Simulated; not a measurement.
**H₂Br (doublet): correlated methods under varied settings at distance H1–H2 along a hydrogen transfer = 0.790 Å**

What do other methods and options give for H₂Br (doublet) at this geometry, and how long do they take?

Computed with an electronic-structure code, Gaussian basis. Level: the settings change from run to run.

4 further runs of the same task are left out: 1 for a mislabelled method, 2 that didn't finish, 1 set aside as unsound or not needed.

## (1) The geometry

The geometry derives from fragments relaxed apart (PBE0/def2-TZVP) and kept rigid, so it is no stationary point. A hydrogen atom is moved between rigid fragments. No spin-orbit coupling is included. The filled d shell of Br may be among the frozen orbitals whatever the setting's name suggests; the logs give the count.

3 atoms, charge 0, spin multiplicity 2.

Atoms are counted from 1 here; the program's logs count them from 0.

Bond lengths: H1–H2 0.790 Å, H2–Br3 1.801 Å. Angles: H1–H2–Br3 180.0°.

## (2) MP2 on UHF/6-31G

in.yaml

```yaml
crystal:
  periodic: [false, false, false]
  atoms:
    - {symbol: H, position_ang: [0.000000, 0.000000, -1.127000]}
    - {symbol: H, position_ang: [0.000000, 0.000000, -0.337000]}
    - {symbol: Br, position_ang: [0.000000, 0.000000, 1.464000]}
basis:
  gaussian: {orbitals: 6-31G}
magnetization: {spin_polarized: true, initial_magnetization: 1}
correlation: {method: mp2, electrons: all}
output: {forces: true}
```

Command:

```
> dft run in.yaml --threads 1 --pin off --events-out ev --progress --plain --max-ram 2393MiB
```

Output:

```text
Functional definition: HF
  name "HF"
  cite "Fock, Z. Phys. 61, 126 (1930) doi:10.1007/BF01340294"
  parent pbe
  exchange = exact_x
  correlation = 0
323 factors; integrals over basis functions are off by at most 9.6e-4 eV
mean field evaluation 1: about -70017.9976 eV, gradient 7.1e0 eV
mean field evaluation 2: about -70018.0142 eV, gradient 7.1e0 eV
mean field evaluation 4: about -70018.6708 eV, gradient 1.2e0 eV
mean field evaluation 8: about -70018.6941 eV, gradient 5.5e-2 eV
mean field evaluation 16: about -70017.8871 eV, gradient 4.0e-1 eV
mean field evaluation 32: about -70018.6148 eV, gradient 1.2e0 eV
mean field -70018.69420802 eV, -2573.1395517692 hartree, gradient 2.0e-6 eV, S^2 0.767158; 9 other end points of the search recorded, 0 dependent functions left out
reference -70018.69420802 eV, -2573.1395517692 hartree; 19, 18 occupied and 14, 15 virtual orbitals, 323 factors
second order -6.29837878 eV of doubles, -0.00000000 eV of singles
the calculation of the forces begins
mean field evaluation 64: about -70018.6731 eV, gradient 1.2e-1 eV
Total energy: -70024.99258680 eV, -2573.3710129201 hartree
Atom 0 at     0.000000     0.000000    -1.127000 Å, force     0.000000    -0.000000     0.570796 eV/Å
Atom 1 at     0.000000     0.000000    -0.337000 Å, force    -0.000000     0.000000    -2.178475 eV/Å
Atom 2 at     0.000000     0.000000     1.464000 Å, force     0.000000    -0.000000     1.607679 eV/Å
Dipole moment:     0.000000    -0.000000    -0.188447 e Å
```

It took 1.4 s on 1 thread of Arm Neoverse N1, shared host.

From the report: ⟨S²⟩ of the determinant 0.767 (pure doublet: 0.75).

## (3) CASSCF(7,4)/def2-SVP

in.yaml

```yaml
crystal:
  periodic: [false, false, false]
  atoms:
    - {symbol: H, position_ang: [0.000000, 0.000000, -1.127000]}
    - {symbol: H, position_ang: [0.000000, 0.000000, -0.337000]}
    - {symbol: Br, position_ang: [0.000000, 0.000000, 1.464000]}
basis:
  gaussian: {orbitals: def2-SVP, point_charges: [{charge: -1.00, position_ang: [2.741, -0.190, 0.513]}]}
magnetization: {spin_polarized: false, initial_magnetization: 1}
correlation: {active_space: {window: {electrons: 7, orbitals: 4}, states: [{multiplicity: 2, weights: [0.5, 1, 0.5, 0.5]}]}}
```

Same command.

Output, shortened:

```text
Functional definition: HF
  name "HF"
  cite "Fock, Z. Phys. 61, 126 (1930) doi:10.1007/BF01340294"
  parent pbe
[...]
617 factors; integrals over basis functions are off by at most 2.2e-7 eV
[...]
mean field -70019.89529703 eV, -2573.1836909763 hartree, gradient 2.9e-6 eV, S^2 0.750000; 10 other end points of the search recorded, 0 dependent functions left out
reference -70019.89529703 eV, -2573.1836909763 hartree; 19, 18 occupied and 23, 24 virtual orbitals, 617 factors
state -70019.85586246 eV, -2573.1822417824 hartree
state -70019.51725670 eV, -2573.1697982504 hartree
state -70019.12205815 eV, -2573.1552749713 hartree
state -70011.68593289 eV, -2572.8820024085 hartree
Total energy: -70017.93967338 eV, -2573.1118231326 hartree
```

Run time: 2.4 s. Hardware: 1 thread of Arm Neoverse N1, shared host.

From the report: 4 determinants; active occupations (of the averaged states) 1.80, 1.80, 1.80, 1.60.

## (4) CCSDT on UHF/6-31G

in.yaml

```yaml
crystal:
  periodic: [false, false, false]
  atoms:
    - {symbol: H, position_ang: [0.000000, 0.000000, -1.127000]}
    - {symbol: H, position_ang: [0.000000, 0.000000, -0.337000]}
    - {symbol: Br, position_ang: [0.000000, 0.000000, 1.464000]}
basis:
  gaussian: {orbitals: 6-31G}
magnetization: {spin_polarized: true, initial_magnetization: 1}
correlation: {method: ccsdt, electrons: outside_noble_gas}
```

The command is unchanged.

Output, shortened:

```text
Functional definition: HF
  name "HF"
  cite "Fock, Z. Phys. 61, 126 (1930) doi:10.1007/BF01340294"
  parent pbe
[...]
493 factors; integrals over basis functions are off by at most 1.0e-7 eV
[...]
mean field -70018.69433866 eV, -2573.1395565700 hartree, gradient 1.7e-6 eV, S^2 0.767157; 7 other end points of the search recorded, 0 dependent functions left out
determinant -70018.69433866 eV, -2573.1395565700 hartree, with singles and doubles -70020.29069078 eV, -2573.1982214285 hartree
determinant -70017.88944531 eV, -2573.1099772852 hartree, with singles and doubles -70019.39947236 eV, -2573.1654697555 hartree
14 core orbitals not correlated: weight in the atoms' cores, before any rotation towards them, 1.000 or more for the frozen orbitals, at most 0.000 for the correlated occupied ones
reference -70018.69433866 eV, -2573.1395565700 hartree; 5, 4 occupied and 14, 15 virtual orbitals, 493 factors
second order -1.25219911 eV of doubles, -0.00000000 eV of singles
cycle   1  -1.49348121 eV  change   -2.4e-1 eV  update   3.9e-2
[...]
cycle  11  -1.63237347 eV  change    7.3e-8 eV  update   8.7e-7
Total energy: -70020.32671213 eV, -2573.1995451885 hartree
```

It took 2.9 s on 1 thread of Arm Neoverse N1, shared host.

From the report: ⟨S²⟩ of the determinant 0.767 (pure doublet: 0.75); correlation -1.6324 eV; T1 0.009; largest double amplitude 0.06.

## (5) BCCD(T) on ROHF/def2-mTZVP

in.yaml

```yaml
crystal:
  periodic: [false, false, false]
  atoms:
    - {symbol: H, position_ang: [0.000000, 0.000000, -1.127000]}
    - {symbol: H, position_ang: [0.000000, 0.000000, -0.337000]}
    - {symbol: Br, position_ang: [0.000000, 0.000000, 1.464000]}
basis:
  gaussian: {orbitals: def2-mTZVP}
magnetization: {spin_polarized: false, initial_magnetization: 1}
correlation: {method: bccd_t, electrons: outside_noble_gas}
accuracy: high
output: {forces: true}
```

Launched as before.

Output, shortened:

```text
Functional definition: HF
  name "HF"
  cite "Fock, Z. Phys. 61, 126 (1930) doi:10.1007/BF01340294"
  parent pbe
[...]
632 factors; integrals over basis functions are off by at most 4.5e-9 eV
[...]
mean field -70028.25186675 eV, -2573.4907892491 hartree, gradient 7.1e-8 eV, S^2 0.750000; 7 other end points of the search recorded, 0 dependent functions left out
[...]
determinant -70028.25186675 eV, -2573.4907892491 hartree, with singles and doubles -70032.55022650 eV, -2573.6487510564 hartree
determinant -70027.55575026 eV, -2573.4652074400 hartree, with singles and doubles -70031.69308575 eV, -2573.6172517147 hartree
14 core orbitals not correlated: weight in the atoms' cores, before any rotation towards them, 1.000 or more for the frozen orbitals, at most 0.000 for the correlated occupied ones
reference -70028.25186675 eV, -2573.4907892491 hartree; 5, 4 occupied and 23, 24 virtual orbitals, 632 factors
second order -3.62661144 eV of doubles, -0.08927592 eV of singles
cycle   1  -4.29877953 eV  change   -2.7e-1 eV  update   1.4e-2
[...]
cycle  20  -4.30567475 eV  change   9.6e-10 eV  update  3.4e-10
perturbative correction -0.07472219 eV, -0.0027459898 hartree
[...]
Total energy: -70032.63226369 eV, -2573.6517658676 hartree
Atom 0 at     0.000000     0.000000    -1.127000 Å, force     0.000000     0.000000    -0.021561 eV/Å
Atom 1 at     0.000000     0.000000    -0.337000 Å, force     0.000000     0.000000    -1.275207 eV/Å
Atom 2 at     0.000000     0.000000     1.464000 Å, force    -0.000000    -0.000000     1.296769 eV/Å
Dipole moment:    -0.000000    -0.000000    -0.178227 e Å
```

It took 8 s on 1 thread of Arm Neoverse N1, shared host.

From the report: correlation -4.3804 eV; largest double amplitude 0.06.

## (6) CCSD/cc-pVTZ

in.yaml

```yaml
crystal:
  periodic: [false, false, false]
  atoms:
    - {symbol: H, position_ang: [0.000000, 0.000000, -1.127000]}
    - {symbol: H, position_ang: [0.000000, 0.000000, -0.337000]}
    - {symbol: Br, position_ang: [0.000000, 0.000000, 1.464000]}
basis:
  gaussian: {orbitals: cc-pVTZ}
magnetization: {spin_polarized: true, initial_magnetization: 1}
hamiltonian: {xc: {name: PBE}}
correlation: {method: ccsd, electrons: outside_noble_gas}
```

Launched as before.

Output, shortened:

```text
Functional definition: PBE
  name "PBE"
  cite "Perdew, Burke & Ernzerhof, Phys. Rev. Lett. 77, 3865 (1996) doi:10.1103/PhysRevLett.77.3865"
  parent pbe
[...]
421 factors; integrals over basis functions are off by at most 1.3e-3 eV
[...]
mean field -70067.48129063 eV, -2574.9324439862 hartree, gradient 1.9e-6 eV, S^2 0.753460; 7 other end points of the search recorded, 0 dependent functions left out
14 core orbitals not correlated: weight in the atoms' cores, before any rotation towards them, 1.000 or more for the frozen orbitals, at most 0.000 for the correlated occupied ones
reference -70029.37155713 eV, -2573.5319371116 hartree; 5, 4 occupied and 52, 53 virtual orbitals, 421 factors
second order -5.02036459 eV of doubles, -0.20967624 eV of singles
cycle   1  -5.64916639 eV  change   -4.2e-1 eV  update   4.5e-2
[...]
cycle   9  -5.82341823 eV  change    1.7e-6 eV  update   8.1e-6
Total energy: -70035.19497536 eV, -2573.7459437842 hartree
```

Run time: 9 s. Hardware: 1 thread of Arm Neoverse N1, shared host.

From the report: ⟨S²⟩ of the determinant 0.753 (pure doublet: 0.75); correlation -5.8234 eV; T1 0.023; largest double amplitude 0.05. The orbitals are Kohn-Sham ones, so correlation energy and T1 don't compare with those on Hartree-Fock orbitals.

## (7) CASSCF(1,8)/def2-SVP

in.yaml

```yaml
crystal:
  periodic: [false, false, false]
  atoms:
    - {symbol: H, position_ang: [0.000000, 0.000000, -1.127000]}
    - {symbol: H, position_ang: [0.000000, 0.000000, -0.337000]}
    - {symbol: Br, position_ang: [0.000000, 0.000000, 1.464000]}
basis:
  gaussian: {orbitals: def2-SVP}
magnetization: {spin_polarized: false, initial_magnetization: 1}
correlation: {active_space: {window: {electrons: 1, orbitals: 8}}}
```

Launched as before.

Output:

```text
Functional definition: HF
  name "HF"
  cite "Fock, Z. Phys. 61, 126 (1930) doi:10.1007/BF01340294"
  parent pbe
  exchange = exact_x
  correlation = 0
410 factors; integrals over basis functions are off by at most 1.5e-3 eV
mean field evaluation 1: about -70019.2006 eV, gradient 7.3e0 eV
mean field evaluation 2: about -70019.2044 eV, gradient 7.3e0 eV
mean field evaluation 4: about -70019.7382 eV, gradient 1.3e0 eV
mean field evaluation 8: about -70019.7743 eV, gradient 2.2e-1 eV
mean field evaluation 16: about -70019.0927 eV, gradient 6.6e-2 eV
mean field evaluation 32: about -70019.7735 eV, gradient 3.6e-1 eV
mean field -70019.77511958 eV, -2573.1792745365 hartree, gradient 3.3e-6 eV, S^2 0.750000; 9 other end points of the search recorded, 0 dependent functions left out
reference -70019.77511958 eV, -2573.1792745365 hartree; 19, 18 occupied and 23, 24 virtual orbitals, 410 factors
state -70019.77511958 eV, -2573.1792745365 hartree
Total energy: -70019.77511958 eV, -2573.1792745365 hartree
```

Wall time 2.5 s (1 thread of Arm Neoverse N1, shared host).

From the report: 8 determinants; active occupations 1.00, 0.00, 0.00, 0.00, 0.00, 0.00, 0.00, 0.00. With so small a space the active step adds no correlation: the energy is the mean field's.

## (8) CASSCF(9,7)/cc-pVDZ

Edit in.yaml of step 7 so:

```diff
@@ -7,4 +7,5 @@
 basis:
-  gaussian: {orbitals: def2-SVP}
+  gaussian: {orbitals: cc-pVDZ}
 magnetization: {spin_polarized: false, initial_magnetization: 1}
-correlation: {active_space: {window: {electrons: 1, orbitals: 8}}}
+correlation: {active_space: {window: {electrons: 9, orbitals: 7}}}
+scf: {lower_state_search: light}
```

Launched as before.

Output:

```text
Functional definition: HF
  name "HF"
  cite "Fock, Z. Phys. 61, 126 (1930) doi:10.1007/BF01340294"
  parent pbe
  exchange = exact_x
  correlation = 0
401 factors; integrals over basis functions are off by at most 1.6e-3 eV
mean field evaluation 1: about -70026.9764 eV, gradient 7.3e0 eV
mean field evaluation 2: about -70026.9922 eV, gradient 7.3e0 eV
mean field evaluation 4: about -70027.5299 eV, gradient 1.2e0 eV
mean field evaluation 8: about -70027.5668 eV, gradient 1.4e-1 eV
mean field evaluation 16: about -70026.8034 eV, gradient 4.4e0 eV
mean field evaluation 32: about -70026.9382 eV, gradient 5.0e-1 eV
mean field evaluation 64: about -70026.8801 eV, gradient 4.3e-4 eV
mean field -70027.56711695 eV, -2573.4656251582 hartree, gradient 2.0e-6 eV, S^2 0.750000; 10 other end points of the search recorded, 0 dependent functions left out
reference -70027.56711695 eV, -2573.4656251582 hartree; 19, 18 occupied and 18, 19 virtual orbitals, 401 factors
state -70028.49849211 eV, -2573.4998525640 hartree
Total energy: -70028.49849211 eV, -2573.4998525640 hartree
```

It took 29 s on 1 thread of Arm Neoverse N1, shared host.

From the report: 735 determinants; active occupations 2.00, 1.99, 1.99, 1.97, 1.00, 0.03, 0.01.

## (9) All runs side by side

Where basis and cores are those of an earlier UCCSDT(Q)/cc-pVTZ run (-70035.6240 eV), and the state is the same kind, the miss against it is given.

```tsv
level	correlated	functions	energy (eV)	from UCCSDT(Q) (meV)	time
MP2 on UHF/6-31G	all	33	-70024.9926		1.4 s
CASSCF(7,4)/def2-SVP (mean of several states, beside a point charge)		42	-70017.9397		2.4 s
CCSDT on UHF/6-31G	outside noble gas	33	-70020.3267		2.9 s
BCCD(T) on ROHF/def2-mTZVP	outside noble gas	42	-70032.6323		8 s
CCSD/cc-pVTZ (on PBE orbitals)	outside noble gas	71	-70035.1950	429.0	9 s
CASSCF(1,8)/def2-SVP		42	-70019.7751		2.5 s
CASSCF(9,7)/cc-pVDZ		37	-70028.4985		29 s
```

## (10) What came out

```
quantity                      value
    runs                          7
quickest    MP2 on UHF/6-31G, 1.4 s
 slowest  CASSCF(9,7)/cc-pVDZ, 29 s
```

What this shows: Total energies in different bases, with other cores or another treatment of relativity can't be set against each other. CASSCF(9,7)/cc-pVDZ took 20 times as long as MP2 on UHF/6-31G; the jobs differ in more than the method. Cores frozen from Kohn-Sham orbitals shift the total energy.
